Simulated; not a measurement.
# ZnS: relaxation and properties

Aim: for ZnS, find the equilibrium cell, see whether it has a gap, which orbitals make up the states near it and how charge is shared and locate the band edges and the effective masses.

Computed with an electronic-structure code (DFT r2SCAN, scalar-relativistic, plane waves, PAW, unless a step's input says otherwise).

### Step 1. The structure to begin with

Symmetry: P3m1, No. 156, trigonal system. The conventional cell has a = 3.805 Å, b = 3.805 Å, c = 24.916 Å, α = 90.00°, β = 90.00°, γ = 120.00°. Zn (site symmetry 3m) is surrounded by 4 S at 2.33 Å. Only part of the 16 independent sites is listed.

Structure file:

```
CELL_PARAMETERS angstrom
3.80509 0.00000 0.00000
-1.90254 3.29530 0.00000
0.00000 0.00000 24.91593
ATOMIC_POSITIONS crystal
Zn 0.33333 0.66667 0.12512
Zn 0.00000 0.00000 0.00016
Zn 0.66667 0.33333 0.62505
Zn 0.66667 0.33333 0.87514
Zn 0.00000 0.00000 0.75002
Zn 0.33333 0.66667 0.50008
Zn 0.00000 0.00000 0.37509
Zn 0.66667 0.33333 0.25013
S 0.66667 0.33333 0.34372
S 0.66667 0.33333 0.71858
S 0.33333 0.66667 0.21873
S 0.00000 0.00000 0.84367
S 0.66667 0.33333 0.96881
S 0.00000 0.00000 0.09373
S 0.33333 0.66667 0.59369
S 0.00000 0.00000 0.46869
```

The structure comes from the Materials Project (structure only).

### Step 2. A first look at the start

Contents of input.yaml:

```yaml
crystal:
  lattice:
    - [3.8050880673, 0.0, 0.0]
    - [-1.9025440337, 3.2953029299, 0.0]
    - [0.0, 0.0, 24.9159345]
  atoms:
    - { symbol: Zn, position: [0.33333333, 0.66666667, 0.12511841] }
    - { symbol: Zn, position: [0.0, 0.0, 0.00015897] }
    - { symbol: Zn, position: [0.66666667, 0.33333333, 0.62504747] }
    - { symbol: Zn, position: [0.66666667, 0.33333333, 0.8751387] }
    - { symbol: Zn, position: [0.0, 0.0, 0.75002227] }
    - { symbol: Zn, position: [0.33333333, 0.66666667, 0.50007816] }
    - { symbol: Zn, position: [0.0, 0.0, 0.37508794] }
    - { symbol: Zn, position: [0.66666667, 0.33333333, 0.25012849] }
    - { symbol: S, position: [0.66666667, 0.33333333, 0.34372199] }
    - { symbol: S, position: [0.66666667, 0.33333333, 0.71858116] }
    - { symbol: S, position: [0.33333333, 0.66666667, 0.21873405] }
    - { symbol: S, position: [0.0, 0.0, 0.84367239] }
    - { symbol: S, position: [0.66666667, 0.33333333, 0.96881275] }
    - { symbol: S, position: [0.0, 0.0, 0.09372606] }
    - { symbol: S, position: [0.33333333, 0.66666667, 0.59368598] }
    - { symbol: S, position: [0.0, 0.0, 0.46868621] }
basis:
  ecutwfc: 500
kpoints:
  mp_grid: { grid: [6, 6, 1] }
hamiltonian:
  xc: r2scan
scf:
  occupations: { method: gaussian, width: 0.1 }
output:
  forces: true
  stress: true
  eigenvalues: true
```

Run with:

```console
dft run input.yaml --threads 8 --pin off --max-ram 22528MiB --backend cpu --events-out ev --progress --plain --runs-dir out
```

Log, shortened:

```text
[...]
SCF converged after 9 iterations
Free energy (F): -33867.582844 eV
[...]
E sigma→0 (E₀):  -33867.582844 eV
Fermi energy:    7.016670 eV
[...]
--- Forces (eV/Å), atoms counted from 1 ---
  atom   1  Zn     0.00000000     0.00000000    -0.00431725
  atom   2  Zn    -0.00000000     0.00000000     0.00252508
  atom   3  Zn     0.00000000     0.00000000    -0.01381781
  atom   4  Zn    -0.00000000    -0.00000000     0.00309517
  atom   5  Zn     0.00000000     0.00000000    -0.00797359
  atom   6  Zn    -0.00000000     0.00000000    -0.00578207
  atom   7  Zn     0.00000000     0.00000000    -0.00465236
  atom   8  Zn     0.00000000     0.00000000    -0.00836634
[...]
--- Stress (GPa, compression-positive) ---
        0.220828       0.000000       0.000000
        0.000000       0.220828      -0.000000
        0.000000      -0.000000       0.108135
  P = ⅓ Tr σ = 0.1833 GPa (1.833 kbar)
--- Band table (eV; the first three rows and the last of 7) ---
[...]
```

It took 7.2 s on 8 threads of Arm Neoverse V2, shared host; peak memory 1.8 GiB.

Read-out: pressure 0.2 GPa, largest force 0.01 eV/Å, gap on this mesh 2.73 eV. The gap decides the next run's mesh: 9×9×1 points and a smearing of 0.02 eV.

### Step 3. The relaxation

input.yaml, as its differences from that of step 2:

```diff
@@ -25,3 +25,3 @@
 kpoints:
-  mp_grid: { grid: [6, 6, 1] }
+  mp_grid: { grid: [9, 9, 1] }
 hamiltonian:
@@ -29,3 +29,3 @@
 scf:
-  occupations: { method: gaussian, width: 0.1 }
+  occupations: { method: gaussian, width: 0.02 }
 output:
@@ -34 +34,10 @@
   eigenvalues: true
+  write_density: true
+  write_potential: true
+  elf: true
+  volumetric_format: npy
+relax:
+  adjacent_minimum: "off"
+  f_tol: 0.005
+  max_steps: 80
+  cell: { stress_tol: 0.05 }
```

Run with:

```console
dft run input.yaml --threads 8 --pin off --max-ram 22528MiB --backend cpu --events-out ev --progress --plain --runs-dir out
```

Log:

```text
Warning: RAYON_NUM_THREADS=8 ignored (pool sized by the plan → 8); use --threads N
Engine: dft, aarch64-unknown-linux-gnu
Pseudopotentials: kind: paw
Pseudopotential: Zn, paw, valence charge 12, recommended cutoff 500 eV (meta_gga), Zn.paw
Pseudopotential: S, paw, valence charge 6, recommended cutoff 500 eV (meta_gga), S.paw
Functional definition: r2SCAN
  parameter k0 = 0.174
  parameter k1 = 0.065
  parameter a1 = 4.9479
  exchange = r2scan_x(k0 = k0, k1 = k1, a1 = a1)
  correlation = r2scan_c
Crystal: 16 atoms, lattice volume = 312.419 Å³
Basis set: ecut = 500 eV, 7837 PW (Γ), exchange–correlation on 120×120×768 points (64 copies of the dense FFT grid, shifted against one another)
Bands: 88, of which v1, the nominal top of the filled ones, is band 72 counted from 1 (71 counted from 0)
Symmetry: 6 space group operations
Space group: P3m1 (ITA 156), of the structure as read, at distance tolerance 6.8e-5 Å
k-points: 12 of 81 (time reversal used)
Non-local potential: Zn, projectors of the file, l = 0: 2, l = 1: 2, l = 2: 3, l = 3: 1
Non-local potential: S, projectors of the file, l = 0: 2, l = 1: 2, l = 2: 2
PAW form: soft (Blöchl's): semilocal exchange-correlation on the pseudo side does not see the compensation charge
PAW frozen core: Zn, regenerated for the run's functional (the file was generated under x = pbe(κ = 0.804, μ = 0.2195149727645171), c = pbe(β = 0.06672455060314922))
PAW frozen core: S, regenerated for the run's functional (the file was generated under x = pbe(κ = 0.804, μ = 0.2195149727645171), c = pbe(β = 0.06672455060314922))
PAW one-centre angular grid: Zn, 590 points (default); XC on 261 of its mesh's 2673 points in the sphere
PAW one-centre angular grid: S, 302 points (default); XC on 160 Gauss nodes
Initial density: superposition of atomic densities (neutral atoms: chi_scale 0, normalization atom), corrected by the library's trained network
Initial wavefunctions: pseudopotential atomic-orbital guess
Functional: x = r2scan, c = r2scan; τ floored in thin density (d = 2e-4 eV/Å³)
SCF iter   1: F=—  HF=-33867.609813 eV  |F-HF|=—  |Δ(HF+E_count)|=         —  Δρ=1.54e-2  dr2=3.74e-1  dr2_τ=5.33e-2  ethr=1.77e-3  ⟨swp⟩=8.6  Hψ=5101  notcnv=0  defer=21
preconditioner: auto → Resta (q_TF=auto, 2.398 Å⁻¹)  ε∞=5.8  [insulator: Δε(μ)=2.710 eV  Ē_g=11.466 eV  σ=0.020 eV  W_gap=1.00  n_scr=84 (ndim 8)  ℏωp=25.2 eV  f_vac=0.028  D(μ)=0.00/eV (n_scr^D=0)  ε∞_Penn≈5.8]
SCF iter   2: F=—  HF=-33867.607003 eV  |F-HF|=—  |Δ(HF+E_count)|=   2.81e-3  Δρ=2.36e-3  dr2=1.06e-2  dr2_τ=2.19e-3  ethr=2.60e-4  ⟨swp⟩=3.0  Hψ=2133  notcnv=0  defer=106
SCF iter   3: F=—  HF=-33867.594142 eV  |F-HF|=—  |Δ(HF+E_count)|=   1.29e-2  Δρ=3.27e-3  dr2=1.55e-2  dr2_τ=1.19e-4  ethr=7.38e-6  ⟨swp⟩=2.0  Hψ=1804  notcnv=0  defer=106
SCF iter   4: F=—  HF=-33867.592889 eV  |F-HF|=—  |Δ(HF+E_count)|=   1.25e-3  Δρ=6.60e-4  dr2=7.53e-4  dr2_τ=3.54e-5  ethr=7.38e-6  ⟨swp⟩=2.8  Hψ=1767  notcnv=0  defer=106
SCF iter   5: F=—  HF=-33867.592992 eV  |F-HF|=—  |Δ(HF+E_count)|=   1.02e-4  Δρ=1.58e-4  dr2=6.41e-5  dr2_τ=1.79e-6  ethr=5.23e-7  ⟨swp⟩=2.8  Hψ=1845  notcnv=0  defer=106
SCF iter   6: F=—  HF=-33867.592851 eV  |F-HF|=—  |Δ(HF+E_count)|=   1.41e-4  Δρ=5.28e-5  dr2=6.07e-6  dr2_τ=3.08e-8  ethr=4.45e-8  ⟨swp⟩=2.1  Hψ=1774  notcnv=0  defer=106
SCF iter   7: F=—  HF=-33867.592853 eV  |F-HF|=—  |Δ(HF+E_count)|=   2.13e-6  Δρ=3.54e-5  dr2=2.27e-6  dr2_τ=2.13e-8  ethr=4.22e-9  ⟨swp⟩=2.0  Hψ=1734  notcnv=0  defer=106
SCF iter   8: F=—  HF=-33867.592852 eV  |F-HF|=—  |Δ(HF+E_count)|=   1.37e-6  Δρ=7.54e-6  dr2=1.46e-7  dr2_τ=2.69e-9  ethr=1.58e-9  ⟨swp⟩=2.0  Hψ=1726  notcnv=0  defer=106
SCF iter   9: F=-33867.592852 eV  HF=-33867.592852 eV  |F-HF|=3.05e-9  |Δ(HF+E_count)|=   5.88e-8  Δρ=1.17e-6  dr2=6.46e-9  dr2_τ=1.62e-10  ethr=6.94e-11  ⟨swp⟩=17.2  Hψ=8558  notcnv=0
SCF 1 converged in 9 iterations: F = -33867.592852 eV  dr2 = 6.46e-9
relax step   1: F+E_penalty+E_count = -33867.59285162 eV  Δ(F+E_penalty+E_count) = +0.000e0 eV  max|allowed force component| = 1.466e-2 eV/Å  Δτ_max = 0.0000 Å  P = +0.173 GPa  Ω = 312.419 Å³  (9 SCF iters, dr2 threshold 1.00e-7 eV, accepted)
[... 13 lines left out ...]
relax step   2: F+E_penalty+E_count = -33867.59327636 eV  Δ(F+E_penalty+E_count) = -4.247e-4 eV  max|allowed force component| = 7.321e-3 eV/Å  Δτ_max = 0.0044 Å  P = +0.063 GPa  Ω = 312.854 Å³  energy of the carried Pulay correction = -9.952e-5 eV  (6 SCF iters, dr2 threshold 1.01e-7 eV, accepted)
[... 10 lines left out ...]
relax step   3: F+E_penalty+E_count = -33867.59328041 eV  Δ(F+E_penalty+E_count) = -4.048e-6 eV  max|allowed force component| = 2.786e-3 eV/Å  Δτ_max = 0.0013 Å  P = +0.000 GPa  Ω = 313.105 Å³  energy of the carried Pulay correction = -1.569e-4 eV  (6 SCF iters, dr2 threshold 1.48e-8 eV, accepted)
[... 9 lines left out ...]
relax step   4: F+E_penalty+E_count = -33867.59340734 eV  Δ(F+E_penalty+E_count) = -1.269e-4 eV  max|allowed force component| = 2.788e-3 eV/Å  Δτ_max = 0.0000 Å  P = +0.001 GPa  Ω = 313.105 Å³  stress off target by 9.63e-3 GPa  SCF on the basis re-selected at this cell (its energy is not comparable with the rows above)  (5 SCF iters)
basis re-selected at this cell: Δ(F+E_penalty+E_count) = -1.269e-4 eV, ΔP = +0.000 GPa vs the last step (what re-selecting the basis moved, of the pressure what is left beyond the Pulay correction that the steps carried, after the strain that the cell walked since its last selection, with what the two solves' SCF thresholds leave and, on support functions, any second-order correction that the steps lacked; it is no measure of the basis error at this ecutwfc). This SCF's stress stands 9.63e-3 GPa from its target on what of the cell is left free (relax.cell.stress_tol is 5.00e-2 GPa) and its largest allowed force component is 2.79e-3 eV/Å (relax.f_tol is 5.00e-3 eV/Å): within both
SCF converged after 5 iterations
Free energy (F): -33867.593407 eV
Harris-Foulkes:  -33867.593407 eV  (|F-HF|=4.58e-10)
Internal energy: -33867.593407 eV  (E = F + TS)
E sigma→0 (E₀):  -33867.593407 eV
Fermi energy:    6.979441 eV
--- Per-component energies (eV) ---
  E_band       = -9.195200
  E_kinetic    = 1900.519005
  E_local      = -16336.958465  (includes V_loc(G=0)·N_el)
  E_nonlocal   = 5172.842584
  E_hartree    = 6854.841334
  E_xc         = -1726.395751
  E_vxc        = -1185.945699  (∫ρ·V_xc dr)
  E_paw        = -19679.265855  (= ΣΔE_a)
  E_vpaw       = -3328.011418  (= ΣTr[D̂ρ^β])
  E_aug_tail   = -0.000538  (compensation charges beyond the density's cutoff)
  E_vtau       = 58.676046  (kinetic-family band-sum trace: ∫τ·v_τ [+ j·A + Jᵃ·Aᵃ] dr)
  E_ewald      = -10050.836639
  E_core_change = -2.339084  (= ΣΔE_core)
  E_smearing   = -0.000000  (= −TS)
  E_closure    = -0.000000  (closes the sum)
  Σ components = -33867.593407   (vs F -33867.593407, Δ=0.00e0)
--- Forces (eV/Å), atoms counted from 1 ---
  atom   1  Zn    -0.00000000     0.00000000    -0.00175364
  atom   2  Zn     0.00000000     0.00000000    -0.00151464
  atom   3  Zn     0.00000000     0.00000000    -0.00262017
  atom   4  Zn     0.00000000    -0.00000000    -0.00144282
  atom   5  Zn    -0.00000000     0.00000000    -0.00213634
  atom   6  Zn    -0.00000000     0.00000000    -0.00221820
  atom   7  Zn    -0.00000000     0.00000000    -0.00199616
  atom   8  Zn    -0.00000000     0.00000000    -0.00198374
  atom   9  S      0.00000000    -0.00000000     0.00200213
  atom  10  S      0.00000000    -0.00000000     0.00278577
  atom  11  S      0.00000000    -0.00000000     0.00188826
  atom  12  S     -0.00000000     0.00000000     0.00218334
  atom  13  S     -0.00000000    -0.00000000     0.00130600
  atom  14  S      0.00000000    -0.00000000     0.00152499
  atom  15  S      0.00000000    -0.00000000     0.00206409
  atom  16  S      0.00000000    -0.00000000     0.00187100
  max |Σ_I F_I| component: 4.01e-5 eV/Å
--- Stress (GPa, compression-positive) ---
       -0.003873      -0.000000       0.000000
       -0.000000      -0.003873      -0.000000
        0.000000      -0.000000       0.009628
  P = ⅓ Tr σ = 0.0006 GPa (0.006 kbar)
--- Band table (eV; the first three rows and the last of 12) ---
  k-point 0: bands = ["-8.1232", "-8.0039", "-7.9981", "-7.6839", "-7.6837", "-7.3271", "-7.3213", "-7.1588", "-0.9208", "-0.9146", "-0.9142", "-0.9142", "-0.9012", "-0.8955", "-0.8955", "-0.8792", "-0.8792", "-0.8620", "-0.8607", "-0.8449", "-0.8449", "-0.8422", "-0.8422", "-0.8086", "-0.8086", "-0.8040", "-0.8040", "-0.7888", "-0.7888", "-0.6350", "-0.6307", "-0.3834", "-0.3834", "-0.3728", "-0.3728", "-0.3686", "-0.3686", "-0.3644", "-0.3644", "-0.3598", "-0.3598", "-0.3474", "-0.3474", "-0.3438", "-0.3438", "-0.3205", "-0.3205", "-0.1615", "0.1608", "1.1503", "1.1565", "2.7415", "2.7416", "4.5031", "4.5172", "4.7122", "4.7122", "4.8297", "4.8297", "4.8327", "4.8327", "5.1342", "5.1342", "5.1343", "5.1343", "5.4654", "5.4654", "5.4714", "5.4714", "5.5975", "5.6197", "5.6197", "8.3391", "9.1191", "9.1769", "9.3436", "9.4962", "9.5365", "9.6651", "9.6779", "12.3553", "12.3930", "12.4347", "12.4347", "12.5357", "12.6286", "12.6286", "12.7137"]
[... 3 lines left out ...]
--- Relaxed structure (3 steps of the walk, 3 accepted, 1 SCFs on fresh bases) ---
  F+E_penalty+E_count = -33867.59340734 eV   max|allowed force component| = 2.788e-3 eV/Å   (the final SCF, on the basis selected at the relaxed cell)
  cell:  # Å, volume = 313.1053 Å³
    - [3.8094677726423782, 2.890068474955718e-11, -5.760031349326525e-34]
    - [-1.904733886346218, 3.299095865991972, -2.108317800372578e-34]
    - [-3.771701502796584e-33, -3.771701502796584e-33, 24.913292984863546]
  atoms:
    - { symbol: Zn, position: [0.33333333333333337, 0.6666666666666667, 0.12518651754587246] }
    - { symbol: Zn, position: [-2.949029909160572e-17, 1.85037171115518e-17, 0.000300843842207753] }
    - { symbol: Zn, position: [0.6666666666666666, 0.3333333333333333, 0.624819292701305] }
    - { symbol: Zn, position: [0.6666666666666666, 0.3333333333333333, 0.8752095079156468] }
    - { symbol: Zn, position: [-2.949029909160572e-17, 1.85037171115518e-17, 0.7499039342921782] }
    - { symbol: Zn, position: [0.33333333333333337, 0.6666666666666667, 0.49991913752295775] }
    - { symbol: Zn, position: [-2.949029909160572e-17, 1.85037171115518e-17, 0.3750084810272167] }
    - { symbol: Zn, position: [0.6666666666666666, 0.3333333333333333, 0.25009710242744493] }
    - { symbol: S, position: [0.6666666666666666, 0.3333333333333333, 0.3437556985021067] }
    - { symbol: S, position: [0.6666666666666666, 0.3333333333333333, 0.7184648792657842] }
    - { symbol: S, position: [0.33333333333333337, 0.6666666666666667, 0.21884480551464341] }
    - { symbol: S, position: [-2.949029909160572e-17, 1.85037171115518e-17, 0.8437107529618069] }
    - { symbol: S, position: [0.6666666666666666, 0.3333333333333333, 0.9690008190873278] }
    - { symbol: S, position: [-2.949029909160572e-17, 1.85037171115518e-17, 0.09393685640637944] }
    - { symbol: S, position: [0.33333333333333337, 0.6666666666666667, 0.5935752518700422] }
    - { symbol: S, position: [-2.949029909160572e-17, 1.85037171115518e-17, 0.46866711911707926] }
```

It took 50 s on 8 threads of Arm Neoverse V2, shared host; peak memory 2.1 GiB.

Step by step:

```csv
step,E - E(step 1) (eV/cell),largest force component (eV/Å),pressure (GPa),volume (Å³)
1,0.0000,0.0147,0.17,312.42
2,-0.0004,0.0073,0.06,312.85
3,-0.0004,0.0028,0.00,313.11
4,-0.0006,0.0028,0.00,313.11
```

Step 1 is the start. Step 4 repeats the geometry before it on a plane-wave basis chosen anew for that cell, so its energy need not be comparable with the rows above.

|  | before | after | change |
| --- | --- | --- | --- |
| a (Å) | 3.805 | 3.809 | +0.1 % |
| b (Å) | 3.805 | 3.809 | +0.1 % |
| c (Å) | 24.916 | 24.913 | 0.0 % |
| volume (Å³/atom) | 19.53 | 19.57 | +0.2 % |
| shortest distance (Å) | 2.330 | 2.333 | +0.1 % |
| space group (0.01 Å) | P3m1 | P3m1 | same |

Forces and stress were held to the start's 6 operations: a distortion of lower symmetry was not tested.

Density in a lattice plane of the grid's cell (edges 3.81 and 24.91 Å, at 0.000 of the third edge), which holds Zn and S.

Values in e/Å³, 12 rows by 6 columns:
```
 0.04  0.04  0.06  0.09  0.06  0.04
 0.53  0.99  0.23  0.08  0.23  0.99
42.71  1.84  0.21  0.17  0.21  1.84
 0.02  0.03  0.06  0.10  0.07  0.03
 0.03  0.06  0.22  0.41  0.22  0.06
 0.82  0.54  0.22  0.18  0.21  0.54
 0.49  0.26  0.07  0.03  0.07  0.26
 0.26  0.17  0.22  0.31  0.22  0.17
 0.02  0.06  0.21  0.38  0.22  0.06
 0.04  0.04  0.06  0.09  0.06  0.04
 0.53  0.99  0.23  0.08  0.23  0.99
46.16  1.91  0.22  0.18  0.22  1.91
```
Columns run along the first of these edges and rows up along the second, over one cell in 6 and 12 even steps from the bottom left corner. Atoms in the plane (fractional): Zn at (1.00, 0.00), Zn at (1.00, 0.75), Zn at (1.00, 0.38), S at (1.00, 0.84), S at (1.00, 0.09), S at (1.00, 0.47).

ELF in the same plane.

Ten even steps from '0' (0.00) to '9' (0.82):
```
116861
531113
097179
872027
013731
126762
001110
017871
002420
993139
796069
021112
117971
002320
013331
016861
531113
097179
872027
013731
```
Columns run along the first of these edges and rows up along the second, over one cell in 6 and 20 even steps from the bottom left corner. Atoms in the plane (fractional): Zn at (1.00, 0.00), Zn at (1.00, 0.75), Zn at (1.00, 0.38), S at (1.00, 0.84), S at (1.00, 0.09), S at (1.00, 0.47).

Both are smooth fields of the valence electrons: close to the nuclei they are not physical.

Outside the cores ELF peaks at 0.90 on the S–Zn line, 0.8 Å from S.

(Part 1 of 3 ends here.)
